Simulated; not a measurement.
## Nudged elastic band run: Zn₈NO₆, charge +1

The input (input.yaml):

```yaml
crystal:
  lattice:
    - [-3.2494, -5.628126, 0.0]
    - [4.8741, -2.814063, 0.0]
    - [0.0, 0.0, 5.2038]
  atoms:
    - { symbol: Zn, position: [0.494162, 0.33198979, 0.00891162] }
    - { symbol: Zn, position: [0.45645421, 0.63320996, 0.53087898] }
    - { symbol: O, position: [0.50159602, 0.32859442, 0.38556289] }
    - { symbol: O, position: [0.49650243, 0.66862231, 0.88999003] }
    - { symbol: Zn, position: [0.23695559, 0.83515632, 0.0001422] }
    - { symbol: Zn, position: [0.25401631, 0.15050848, 0.51307292] }
    - { symbol: O, position: [0.25851728, 0.8311362, 0.37538002] }
    - { symbol: O, position: [0.25159621, 0.16574935, 0.88558127] }
    - { symbol: Zn, position: [0.00369015, 0.33840668, -0.00052279] }
    - { symbol: Zn, position: [0.04437723, 0.63486495, 0.52456021] }
    - { symbol: O, position: [0.01115945, 0.32101541, 0.37615616] }
    - { symbol: "N", position: [-0.00257319, 0.66354728, 0.87906724] }
    - { symbol: Zn, position: [0.75510033, 0.83280437, -0.08919367] }
    - { symbol: Zn, position: [0.7587775, 0.24490835, 0.53080463] }
    - { symbol: O, position: [0.74412137, 0.17125853, 0.88756248] }
total_charge: 1
basis:
  ecutwfc: 420.0
kpoints:
  mp_grid: { grid: [2, 2, 2] }
hamiltonian:
  xc: lda
  pseudopotentials: { kind: paw, paw: { folder: soft_1 } }
scf:
  occupations: { method: gaussian, width: 0.02 }
  lower_state_search: "off"
neb:
  images: 7
  f_tol: 0.05
  initial_path: linear
  max_iterations: 28
  final_atoms:
    - { symbol: Zn, position: [0.49696976, 0.34838577, 0.01192524] }
    - { symbol: Zn, position: [0.51393522, 0.66378235, 0.49892959] }
    - { symbol: O, position: [0.49938245, 0.33323973, 0.384445] }
    - { symbol: O, position: [0.49245581, 0.66768303, 0.87423843] }
    - { symbol: Zn, position: [0.29472673, 0.86588648, 0.02966879] }
    - { symbol: Zn, position: [0.25681056, 0.16707569, 0.50776801] }
    - { symbol: O, position: [0.25444897, 0.8305276, 0.3887417] }
    - { symbol: O, position: [0.2493197, 0.17040712, 0.88436968] }
    - { symbol: Zn, position: [-0.00783635, 0.2540382, 0.02970833] }
    - { symbol: Zn, position: [-0.00414736, 0.66635901, 0.40988068] }
    - { symbol: O, position: [0.0068869, 0.32791705, 0.38641555] }
    - { symbol: "N", position: [-0.24661177, 0.83550711, 0.37797895] }
    - { symbol: Zn, position: [0.70646637, 0.86404268, 0.02355076] }
    - { symbol: Zn, position: [0.74735973, 0.16063843, 0.49831687] }
    - { symbol: O, position: [0.73983318, 0.17784299, 0.87506243] }
  order_check: true
```

Run as:

```bash
$ dft run input.yaml --threads 1 --pin off --max-ram 3072MiB --backend cpu --events-out ev --progress --plain --runs-dir out
```

Output, in part (warnings, iteration lines):

```
NEB end point (image 0): max|allowed force component| = 8.870e-3 eV/Å (the criterion of neb.relax_end_points is 1.000e-2)
NEB end point (image 8): max|allowed force component| = 6.034e-3 eV/Å (the criterion of neb.relax_end_points is 1.000e-2)
NEB iter   1: max|band force component| = 1.980e1 eV/Å  barrier→ = 6.8627 eV  barrier← = 6.8628 eV  Δτ_max = 0.1777 Å  (129 SCF iters)
NEB iter   2: max|band force component| = 7.710e0 eV/Å  barrier→ = 3.4948 eV  barrier← = 3.4948 eV  Δτ_max = 0.2000 Å  (82 SCF iters)
NEB iter   3: max|band force component| = 3.737e0 eV/Å  barrier→ = 2.5281 eV  barrier← = 2.5281 eV  Δτ_max = 0.1837 Å  (84 SCF iters)
NEB iter   4: max|band force component| = 1.703e0 eV/Å  barrier→ = 2.2493 eV  barrier← = 2.2493 eV  Δτ_max = 0.1789 Å  (82 SCF iters)
NEB iter   5: max|band force component| = 6.669e-1 eV/Å  barrier→ = 2.2183 eV  barrier← = 2.2184 eV  Δτ_max = 0.0955 Å  (83 SCF iters)
NEB iter   6: max|band force component| = 3.489e-1 eV/Å  barrier→ = 2.1776 eV  barrier← = 2.1776 eV  CI = image 3  Δτ_max = 0.0716 Å  (78 SCF iters)
NEB iter   7: max|band force component| = 1.959e-1 eV/Å  barrier→ = 2.1832 eV  barrier← = 2.1832 eV  CI = image 3  Δτ_max = 0.0534 Å  (72 SCF iters)
NEB iter   8: max|band force component| = 2.399e-1 eV/Å  barrier→ = 2.1632 eV  barrier← = 2.1632 eV  CI = image 3  Δτ_max = 0.0267 Å  (61 SCF iters)
[... lines left out ...]
NEB iter  28: max|band force component| = 4.024e-1 eV/Å  barrier→ = 1.5370 eV  barrier← = 1.5370 eV  CI = image 3  Δτ_max = 0.0378 Å  (45 SCF iters)
Error: NEB band did not converge after 28 iterations: max|band force component| = 4.02e-1 eV/Å (threshold 5.0e-2); raise `neb.max_iterations` in a new run, which can start from the last band evaluated (`neb.initial_path`, with `crystal.atoms` and `neb.final_atoms` set to its first and last images), …
```

The run ended unconverged. The band didn't meet its force threshold, so its energies are provisional: the largest band force was still 0.40 eV/Å, and over the last iterations the top stayed at 1.54 eV. Limits of this set-up: coarse k mesh, PAW files made for another functional, charged cell in a uniform background, uncorrected.

Final band (atoms are numbered from 1 in the order of the input):

```
image  path coordinate (Å)  energy (eV)  Zn5–N12 (Å)  Zn9–N12 (Å)  Zn2–N12 (Å)
    0                 0.00         0.00         1.94         1.93         3.49
    1                 1.12         0.88         3.01         1.95         3.06
    2                 2.24         1.39         3.92         3.02         1.99
    3                 3.36         1.54         3.99         3.98         1.87
    4                 3.91         1.05         3.90         3.73         1.91
    5                 4.46         0.57         3.66         3.72         1.94
    6                 5.01         0.81         3.30         3.71         1.94
    7                 5.60         0.37         3.18         3.48         1.96
    8                 6.21         0.00         3.49         3.35         1.94
```

Run time: 28 min on 1 thread of Arm Neoverse V2, on a shared host, peak memory 0.81 GiB.
